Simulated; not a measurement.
# AlAsH4 (triplet): correlated methods under varied settings, part 2 of 2

Gaussian basis; the settings change from run to run.

## (7) BCCD(T) on UHF/6-31G

Input file in.yaml:

```yaml
crystal:
  periodic: [false, false, false]
  atoms:
    - {symbol: Al, position_ang: [0.058135, 0.092227, 1.881599]}
    - {symbol: As, position_ang: [0.016062, -0.047512, -0.695616]}
    - {symbol: H, position_ang: [-1.091638, 1.087023, 1.230058]}
    - {symbol: H, position_ang: [-0.486338, -1.297543, 2.448035]}
    - {symbol: H, position_ang: [0.248803, 1.377499, -1.155199]}
    - {symbol: H, position_ang: [-1.420944, -0.104175, -1.185263]}
basis:
  gaussian: {orbitals: 6-31G}
magnetization: {spin_polarized: true, initial_magnetization: 2}
correlation: {method: bccd_t, electrons: outside_noble_gas}
```

Launch:

```
dft run in.yaml --threads 1 --pin off --events-out ev --progress --plain --max-ram 2393MiB
```

The program printed:

```text
Functional definition: HF
  name "HF"
  cite "Fock, Z. Phys. 61, 126 (1930) doi:10.1007/BF01340294"
  parent pbe
  exchange = exact_x
  correlation = 0
519 factors; integrals over basis functions are off by at most 2.9e-4 eV
mean field evaluation 1: about -67427.6948 eV, gradient 7.6e0 eV
mean field evaluation 2: about -67427.7399 eV, gradient 7.7e0 eV
mean field evaluation 4: about -67428.6601 eV, gradient 1.2e0 eV
mean field evaluation 8: about -67428.6879 eV, gradient 1.3e-1 eV
mean field evaluation 16: about -67428.5984 eV, gradient 1.1e0 eV
mean field -67428.68858641 eV, -2477.9586007439 hartree, gradient 9.9e-6 eV, S^2 2.010665; 0 other end points of the search recorded, 0 dependent functions left out
19 core orbitals not correlated: weight in the atoms' cores, before any rotation towards them, 0.999 or more for the frozen orbitals, at most 0.000 for the correlated occupied ones
reference -67428.68858641 eV, -2477.9586007439 hartree; 7, 5 occupied and 24, 26 virtual orbitals, 519 factors
second order -2.35435288 eV of doubles, -0.00000000 eV of singles
cycle   1  -2.92670855 eV  change   -5.7e-1 eV  update   7.0e-2
cycle   2  -3.22013762 eV  change   -2.9e-1 eV  update   3.2e-2
cycle   3  -3.22688681 eV  change   -6.7e-3 eV  update   9.4e-3
cycle   4  -3.22780813 eV  change   -9.2e-4 eV  update   3.8e-3
cycle   5  -3.22728849 eV  change    5.2e-4 eV  update   1.8e-3
cycle   6  -3.22691312 eV  change    3.8e-4 eV  update   7.1e-4
cycle   7  -3.22719842 eV  change   -2.9e-4 eV  update   2.9e-4
cycle   8  -3.22721574 eV  change   -1.7e-5 eV  update   1.4e-4
cycle   9  -3.22710783 eV  change    1.1e-4 eV  update   5.4e-5
cycle  10  -3.22712966 eV  change   -2.2e-5 eV  update   2.0e-5
cycle  11  -3.22713302 eV  change   -3.4e-6 eV  update   7.6e-6
perturbative correction -0.06015870 eV, -0.0022107913 hartree
Total energy: -67431.97587813 eV, -2478.0794064863 hartree
```

It took 1.1 s on 1 thread of Arm Neoverse V2, shared host.

From the report: ⟨S²⟩ of the determinant 2.011 (pure triplet: 2.00); correlation -3.2873 eV; largest double amplitude 0.05.

## (8) CCSD(T)/def2-SVP

in.yaml, as its differences from that of step 7:

```diff
@@ -10,4 +10,7 @@
 basis:
-  gaussian: {orbitals: 6-31G}
+  gaussian: {orbitals: def2-SVP, fitting: {mean_field: def2-universal-jkfit}}
 magnetization: {spin_polarized: true, initial_magnetization: 2}
-correlation: {method: bccd_t, electrons: outside_noble_gas}
+hamiltonian: {xc: {name: PBE}}
+correlation: {method: ccsd_t, electrons: outside_noble_gas}
+scf: {lower_state_search: off}
+output: {forces: true}
```

The command is unchanged.

The program printed:

```text
Functional definition: PBE
  name "PBE"
  cite "Perdew, Burke & Ernzerhof, Phys. Rev. Lett. 77, 3865 (1996) doi:10.1103/PhysRevLett.77.3865"
  parent pbe
  parameter kappa = 0.804
  parameter beta = 0.06672455060314922
  exchange = pbe_x(kappa = kappa, mu = beta*pi^2/3)
  correlation = pbe_c(beta = beta)
these checks for a lower state are left out or cut short: starts, cluster_reference, orbital_swaps, neighbouring_geometries, increment
466 factors; integrals over basis functions are off by at most 4.1e-1 eV
mean field evaluation 1: about -67476.7188 eV, gradient 1.4e1 eV
mean field evaluation 2: about -67476.7194 eV, gradient 1.4e1 eV
mean field evaluation 4: about -67477.7634 eV, gradient 5.0e0 eV
mean field evaluation 8: about -67477.9876 eV, gradient 9.3e-2 eV
mean field evaluation 16: about -67477.9876 eV, gradient 1.1e-5 eV
mean field -67477.98762979 eV, -2479.7703071721 hartree, gradient 4.7e-6 eV, S^2 2.002775; 0 other end points of the search recorded, 0 dependent functions left out
19 core orbitals not correlated: weight in the atoms' cores, before any rotation towards them, 0.999 or more for the frozen orbitals, at most 0.000 for the correlated occupied ones
reference -67429.06727400 eV, -2477.9725172561 hartree; 7, 5 occupied and 44, 46 virtual orbitals, 466 factors
second order -4.94696626 eV of doubles, -0.39389341 eV of singles
cycle   1  -5.95710999 eV  change   -6.2e-1 eV  update   6.4e-2
cycle   2  -6.18152782 eV  change   -2.2e-1 eV  update   2.4e-2
cycle   3  -6.22209918 eV  change   -4.1e-2 eV  update   8.2e-3
cycle   4  -6.22415060 eV  change   -2.1e-3 eV  update   4.2e-3
cycle   5  -6.22463865 eV  change   -4.9e-4 eV  update   1.8e-3
cycle   6  -6.22478834 eV  change   -1.5e-4 eV  update   7.9e-4
cycle   7  -6.22504928 eV  change   -2.6e-4 eV  update   3.0e-4
cycle   8  -6.22510829 eV  change   -5.9e-5 eV  update   1.0e-4
cycle   9  -6.22509130 eV  change    1.7e-5 eV  update   3.9e-5
cycle  10  -6.22508728 eV  change    4.0e-6 eV  update   1.5e-5
cycle  11  -6.22508748 eV  change   -2.1e-7 eV  update   5.9e-6
cycle  12  -6.22508607 eV  change    1.4e-6 eV  update   2.0e-6
perturbative correction -0.17327415 eV, -0.0063677074 hartree
the calculation of the forces begins
Total energy: -67435.46563421 eV, -2478.2076526570 hartree
Atom 0 at     0.058135     0.092227     1.881599 Å, force    -0.188919     0.041670     0.187385 eV/Å
Atom 1 at     0.016062    -0.047512    -0.695616 Å, force     0.024018    -0.068470    -0.308419 eV/Å
Atom 2 at    -1.091638     1.087023     1.230058 Å, force     0.097637    -0.033256     0.140773 eV/Å
Atom 3 at    -0.486338    -1.297543     2.448035 Å, force     0.048098     0.052250    -0.024877 eV/Å
Atom 4 at     0.248803     1.377499    -1.155199 Å, force     0.021938     0.032668    -0.008057 eV/Å
Atom 5 at    -1.420944    -0.104175    -1.185263 Å, force    -0.002772    -0.024860     0.013195 eV/Å
Dipole moment:     0.056287     0.077622    -0.382663 e Å
Checks for a lower state left out: starts, cluster_reference, orbital_swaps, neighbouring_geometries, increment
```

Run time: 9.5 s. Hardware: 1 thread of Arm Neoverse V2, shared host.

From the report: ⟨S²⟩ of the determinant 2.003 (pure triplet: 2.00); correlation -6.3984 eV; T1 0.030; largest double amplitude 0.03. The orbitals are Kohn-Sham ones, so correlation energy and T1 don't compare with those on Hartree-Fock orbitals.

## (9) BCCD(T) on UHF/STO-3G

in.yaml, as its differences from that of step 8:

```diff
@@ -10,7 +10,4 @@
 basis:
-  gaussian: {orbitals: def2-SVP, fitting: {mean_field: def2-universal-jkfit}}
+  gaussian: {orbitals: STO-3G, fitting: {mean_field: def2-universal-jkfit}}
 magnetization: {spin_polarized: true, initial_magnetization: 2}
-hamiltonian: {xc: {name: PBE}}
-correlation: {method: ccsd_t, electrons: outside_noble_gas}
-scf: {lower_state_search: off}
-output: {forces: true}
+correlation: {method: bccd_t, electrons: all, diis_vectors: 2}
```

The command is unchanged.

The program printed:

```text
Functional definition: HF
  name "HF"
  cite "Fock, Z. Phys. 61, 126 (1930) doi:10.1007/BF01340294"
  parent pbe
  exchange = exact_x
  correlation = 0
466 factors; integrals over basis functions are off by at most 1.7e-2 eV
mean field evaluation 1: about -66680.0620 eV, gradient 8.3e0 eV
mean field evaluation 2: about -66680.9775 eV, gradient 2.9e0 eV
mean field evaluation 4: about -66681.1555 eV, gradient 4.3e-1 eV
mean field evaluation 8: about -66680.0621 eV, gradient 8.3e0 eV
mean field -66681.16316451 eV, -2450.4875481799 hartree, gradient 8.2e-7 eV, S^2 2.014911; 0 other end points of the search recorded, 0 dependent functions left out
reference -66681.16316451 eV, -2450.4875481799 hartree; 26, 24 occupied and 5, 7 virtual orbitals, 466 factors
second order -1.67586749 eV of doubles, -0.00000000 eV of singles
cycle   1  -2.15943298 eV  change   -4.8e-1 eV  update   6.6e-2
cycle   2  -2.46442922 eV  change   -3.0e-1 eV  update   2.9e-2
cycle   3  -2.46952129 eV  change   -5.1e-3 eV  update   7.4e-3
cycle   4  -2.47379752 eV  change   -4.3e-3 eV  update   2.9e-3
cycle   5  -2.47373494 eV  change    6.3e-5 eV  update   1.1e-3
cycle   6  -2.47382499 eV  change   -9.0e-5 eV  update   6.0e-4
cycle   7  -2.47365102 eV  change    1.7e-4 eV  update   3.2e-4
cycle   8  -2.47353783 eV  change    1.1e-4 eV  update   1.7e-4
cycle   9  -2.47345482 eV  change    8.3e-5 eV  update   9.9e-5
cycle  10  -2.47341416 eV  change    4.1e-5 eV  update   5.5e-5
cycle  11  -2.47339827 eV  change    1.6e-5 eV  update   3.1e-5
perturbative correction -0.03107388 eV, -0.0011419440 hartree
Total energy: -66683.66763666 eV, -2450.5795858339 hartree
```

Wall time 1.9 s (1 thread of Arm Neoverse V2, shared host).

From the report: ⟨S²⟩ of the determinant 2.015 (pure triplet: 2.00); correlation -2.5045 eV; largest double amplitude 0.07.

## (10) MP2 on UHF/cc-pVDZ

in.yaml, as its differences from that of step 9:

```diff
@@ -10,4 +10,6 @@
 basis:
-  gaussian: {orbitals: STO-3G, fitting: {mean_field: def2-universal-jkfit}}
+  gaussian: {orbitals: cc-pVDZ, fitting: {mean_field: def2-universal-jkfit}}
 magnetization: {spin_polarized: true, initial_magnetization: 2}
-correlation: {method: bccd_t, electrons: all, diis_vectors: 2}
+correlation: {method: mp2, electrons: outside_noble_gas}
+accuracy: high
+scf: {lower_state_search: light}
```

Launched as before.

The program printed:

```text
Functional definition: HF
  name "HF"
  cite "Fock, Z. Phys. 61, 126 (1930) doi:10.1007/BF01340294"
  parent pbe
  exchange = exact_x
  correlation = 0
466 factors; integrals over basis functions are off by at most 4.1e-1 eV
mean field evaluation 1: about -67437.6241 eV, gradient 8.7e0 eV
mean field evaluation 2: about -67438.6328 eV, gradient 3.1e0 eV
mean field evaluation 4: about -67438.8391 eV, gradient 4.3e-1 eV
mean field evaluation 8: about -67438.8463 eV, gradient 2.2e-8 eV
mean field -67438.84634841 eV, -2478.3318916121 hartree, gradient 2.2e-8 eV, S^2 2.017761; 0 other end points of the search recorded, 0 dependent functions left out
19 core orbitals not correlated: weight in the atoms' cores, before any rotation towards them, 1.000 or more for the frozen orbitals, at most 0.000 for the correlated occupied ones
reference -67438.84634841 eV, -2478.3318916121 hartree; 7, 5 occupied and 39, 41 virtual orbitals, 466 factors
second order -4.51256233 eV of doubles, -0.00000000 eV of singles
Total energy: -67443.35891073 eV, -2478.4977252188 hartree
```

Run time: 0.63 s. Hardware: 1 thread of Arm Neoverse V2, shared host.

From the report: ⟨S²⟩ of the determinant 2.018 (pure triplet: 2.00).

## (11) The runs in one table

Where basis and cores are those of an earlier UCCSDT(Q)/cc-pVDZ run (-67444.7052 eV), and the state is the same kind, the miss against it is given.

| level | correlated | functions | energy (eV) | from UCCSDT(Q) (meV) | time |
| --- | --- | --- | --- | --- | --- |
| BCCD/6-31G* (on PBE0 orbitals) | outside noble gas | 62 | -67435.6709 |  | 3.8 s |
| BCCD(T) on ROHF/cc-pVDZ | outside noble gas | 65 | -67444.6633 | 41.9 | 2.3 s |
| HF/cc-pVDZ (relativity set) |  | 65 | -67977.5854 |  | 3.7 s |
| BCCD(T) on UHF/cc-pVDZ | outside noble gas | 65 | -67444.6655 | 39.7 | 8.5 s |
| CCSD on ROHF/STO-3G | valence | 31 | -66683.4309 |  | 0.78 s |
| BCCD(T) on UHF/6-31G | outside noble gas | 50 | -67431.9759 |  | 1.1 s |
| CCSD(T)/def2-SVP (on PBE orbitals) | outside noble gas | 70 | -67435.4656 |  | 9.5 s |
| BCCD(T) on UHF/STO-3G | all | 31 | -66683.6676 |  | 1.9 s |
| MP2 on UHF/cc-pVDZ | outside noble gas | 65 | -67443.3589 | 1346.3 | 0.63 s |

## (12) Summary of results

This closing draws on all 2 parts.

| quantity | value |
| --- | --- |
| runs | 9 |
| quickest | MP2 on UHF/cc-pVDZ, 0.63 s |
| slowest | CCSD(T)/def2-SVP (on PBE orbitals), 9.5 s |

**Reading.** Total energies in different bases, with other cores or another treatment of relativity can't be set against each other. CCSD(T)/def2-SVP (on PBE orbitals) took 15 times as long as MP2 on UHF/cc-pVDZ; the jobs differ in more than the method. Among the correlated runs with a miss given, it spans +40 to +1346 meV.
